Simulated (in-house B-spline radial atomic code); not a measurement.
# Au⁶⁵⁺: ionisation energy by several methods

How far do functionals differ on the ionisation energy of Au⁶⁵⁺? Each run solves Au⁶⁵⁺ and then the next ion ([Ne] 3s2 3p1).

Method: non-relativistic, several functionals, spin-polarised, exact exchange averaged over the configuration; spherical all-electron atom at the radial basis limit. Code: in-house B-spline radial atomic code version 1.

**1. What is computed**

| Quantity | Value |
| --- | --- |
| element | gold (Z = 79) |
| charge | +65 |
| electrons | 14 |
| configuration | [Ne] 3s2 3p2 |
| nucleus | point |

The outer shells:

[Ne] 3s2 3p2
```
[Ne] core
3s [↑↓]
3p [↑ ][↑ ][  ]
```

Where spins are not typed, each open shell is filled with up spins first.

**2. LC-ωPBE, a range-separated hybrid**

Settings of the run:

```ini
Z = 79
electrons = 14.0
configuration = [Ne] 3s2 3p2
hamiltonian = nr
method = lc_wpbe
spin_polarised = True
exact_exchange = averaged over the configuration
```

On the command line:

```bash
> python run_scf.py task.json out
```

One command runs all members of the session, one after another, from task.json.

From the run's result record (rounded, not every field):

```text
{
  "status": "converged",
  "scf [iteration, energy, orbital gradient]": [
    [1, -12847.4327331, 13.6],
    [2, -12891.2741336, 0.661],
    [3, -12891.3708229, 0.313],
    [4, -12891.3925448, 0.148],
    [5, -12891.3988055, 0.00787],
    [6, -12891.3988236, 3.74e-06],
    [7, -12891.3988236, 4.15e-08]
  ],
  "energy [hartree]": {"total": -12891.3988236, "kinetic": 12890.7935627, "nuclear": -26729.0437001, "coulomb": 1097.80301194, "exact_exchange": -2.93145508615, "xc": -148.02024306},
  "orbitals [hartree, bohr; first row names the columns]": [
    ["name", "occ", "eps", "<r>", "<r^2>", "<1/r>", "r_max", "density_at_nucleus", "spin_orbit_zeta"],
    ["1s up", 1.0, -2885.5115, 0.019156, 0.00049025, 78.473, 0.012716, 154920.0, "-"],
    ["1s down", 1.0, -2885.2361, 0.019155, 0.00049019, 78.477, 0.012715, 154940.0, "-"],
    ["2s up", 1.0, -638.46248, 0.079635, 0.007415, 18.727, 0.068653, 17611.0, "-"],
    ["2s down", 1.0, -638.24284, 0.079611, 0.0074094, 18.73, 0.068656, 17612.0, "-"],
    ["2p up", 3.0, -623.74962, 0.067232, 0.0054533, 18.709, 0.053213, "-", 36.675],
    ["2p down", 3.0, -623.44064, 0.06723, 0.005452, 18.707, 0.053234, "-", 36.661],
    ["3s up", 1.0, -265.97648, 0.1864, 0.039448, 7.9474, 0.17841, 4751.8, "-"],
    ["3s down", 1.0, -264.98827, 0.18658, 0.039528, 7.9389, 0.17844, 4741.7, "-"],
    ["3p up", 2.0, -260.44138, 0.17558, 0.035488, 7.8999, 0.1666, "-", 9.7813]
  ],
  "sum_r [bohr^k]": {"-1": 338.3423, "1": 1.325072, "2": 0.1984723},
  "density_at_nucleus [bohr^-3]": 354570.0,
  "spin_density_at_nucleus [bohr^-3]": -9.6604,
  "mass_velocity [hartree]": -3238.103,
  "darwin [hartree]": 2343.04,
  "radius_at_0.001 [bohr]": 0.5338,
  "radius_enclosing_fraction [bohr]": {"0.5": 0.07222, "0.9": 0.2044, "0.99": 0.3058},
  "slater [hartree]": {
    "F0(3s up,3s up)": 4.8103,
    "F0(3s up,3s down)": 4.8081,
    "F0(3s up,3p up)": 4.9464,
    "G1(3s up,3p up)": 3.1213,
    "F0(3s down,3s down)": 4.8058,
    "F0(3s down,3p up)": 4.9439,
    "F0(3p up,3p up)": 5.1169,
    "F2(3p up,3p up)": 2.5741
  },
  "ionisation_energy [hartree]": 262.53316
}
```

Wall time 0.25 s (1 thread, shared host).

The run also solves the next ion with the same method; the record keeps the difference, ionisation_energy. radius_at_0.001 is where the density falls to 0.001 electrons per bohr³.

Radial density 4πr²n(r) and radial functions P(r) = rR(r):

```
r (bohr)      4πr²n  3s down    3p up
 0.00114      4.836   0.2540   0.0072
 0.00159      8.761   0.3415   0.0137
 0.00222      15.46   0.4526   0.0261
 0.00311      26.36   0.5883   0.0494
 0.00434      42.29   0.7381   0.0915
 0.00606      62.92   0.8822   0.1666
 0.00847      84.41   0.9766   0.2953
  0.0118      98.57   0.9472   0.5005
  0.0165      98.25   0.6946   0.8057
  0.0231      88.29   0.1337   1.1932
  0.0322      90.54  -0.6808   1.5459
  0.0450      113.3  -1.4493   1.6116
  0.0629      117.1  -1.5389   1.0214
  0.0879      72.18  -0.4077  -0.3773
   0.123      35.02   1.5386  -2.0223
   0.171      31.33   2.6798  -2.6792
   0.240      14.96   2.0224  -1.8328
   0.335      1.773   0.7111  -0.6193
   0.467    0.03380   0.0987  -0.0853
   0.653  5.103e-05   0.0038  -0.0033
```

On the record's full grid the radial density has clear maxima near r = 0.014, 0.053 bohr.

X-ray form factor of the spherical density:

```csv
sinθ/λ (1/Å),f (electrons)
0,14.000
0.1,13.985
0.2,13.942
0.3,13.870
0.4,13.770
0.6,13.491
0.8,13.120
1,12.670
1.4,11.612
1.8,10.463
2.5,8.583
4,5.909
6,3.804
```

**3. M06-2X, a global hybrid**

Settings: those of step 2 with these lines changed.

```diff
@@ -4,3 +4,3 @@
 hamiltonian = nr
-method = lc_wpbe
+method = m062x
 spin_polarised = True
```

Result record:

```text
{
  "status": "converged",
  "iterations": 7,
  "energy [hartree]": {"total": -12892.3381417, "kinetic": 12891.4329089, "nuclear": -26729.8542767, "coulomb": 1096.84053093, "exact_exchange": -80.2753175509, "xc": -70.4819873261},
  "orbitals [hartree, bohr; first row names the columns]": [
    ["name", "occ", "eps", "<r>"],
    ["1s up", 1.0, -2895.6204, 0.019163],
    ["1s down", 1.0, -2895.1417, 0.019161],
    ["2s up", 1.0, -641.77418, 0.079595],
    ["2s down", 1.0, -641.50495, 0.07954],
    ["2p up", 3.0, -626.98421, 0.067177],
    ["2p down", 3.0, -626.55818, 0.067175],
    ["3s up", 1.0, -267.03411, 0.18647],
    ["3s down", 1.0, -265.58613, 0.18687],
    ["3p up", 2.0, -261.45989, 0.17557]
  ],
  "sum_r [bohr^k]": {"-1": 338.3526, "1": 1.324998, "2": 0.198488},
  "ionisation_energy [hartree]": 262.566779
}
```

Run time: 0.54 s. Hardware: 1 thread, shared host.

Meta-GGA runs start from a PBE run whose iterations are not counted.

**4. HSE06, a range-separated hybrid**

Settings: those of step 3 with these lines changed.

```diff
@@ -4,3 +4,3 @@
 hamiltonian = nr
-method = m062x
+method = hse06
 spin_polarised = True
```

Result record:

```text
{
  "status": "converged",
  "iterations": 7,
  "energy [hartree]": {"total": -12891.5553471, "kinetic": 12890.9569922, "nuclear": -26729.2108426, "coulomb": 1097.41134229, "exact_exchange": -36.9605343066, "xc": -113.752304771},
  "orbitals [hartree, bohr; first row names the columns]": [
    ["name", "occ", "eps", "<r>"],
    ["1s up", 1.0, -2890.6155, 0.019156],
    ["1s down", 1.0, -2890.263, 0.019154],
    ["2s up", 1.0, -640.24679, 0.079597],
    ["2s down", 1.0, -639.98808, 0.079562],
    ["2p up", 3.0, -625.22618, 0.067223],
    ["2p down", 3.0, -624.82783, 0.067225],
    ["3s up", 1.0, -266.43058, 0.18641],
    ["3s down", 1.0, -265.17464, 0.18665],
    ["3p up", 2.0, -260.77006, 0.17562]
  ],
  "sum_r [bohr^k]": {"-1": 338.3444, "1": 1.325115, "2": 0.1984955},
  "ionisation_energy [hartree]": 262.517936
}
```

Run time: 0.31 s. Hardware: 1 thread, shared host.

**5. The ladder**

| method | rung | total energy (hartree) | ΔSCF (eV) | −ε highest (eV) | ΔSCF less tabulated (eV) |
| --- | --- | --- | --- | --- | --- |
| M06-2X | global hybrid | -12892.3381 | 7144.81 | 7114.69 (3p up) | -615.19 |
| LC-ωPBE | range-separated hybrid | -12891.3988 | 7143.89 | 7086.97 (3p up) | -616.11 |
| HSE06 | range-separated hybrid | -12891.5553 | 7143.48 | 7095.91 (3p up) | -616.52 |

Tables give 7760 ± 30 eV (tabulated theoretical; NIST Atomic Spectra Database) for the ionisation energy. M06-2X misses by -615.19 eV, the least, and HSE06 by -616.52 eV (7.9 %), the most. All methods miss on the same side by much the same amount, which points to something that they share. These runs lack relativity altogether, which can outweigh the gaps between the methods, so the nearest may be so by luck. These runs leave out relativity, which matters at this nuclear charge. Open shells are averaged (over orientations, and over spins where the run is restricted), while tables refer to the lowest levels.

Cost against accuracy (CPU time on one thread of a shared host; * marks runs that also wrote radial tables):

| method | CPU time | miss (eV) |
| --- | --- | --- |
| LC-ωPBE* | 0.24 s | -616.11 |
| HSE06 | 0.31 s | -616.52 |
| M06-2X* | 0.52 s | -615.19 |
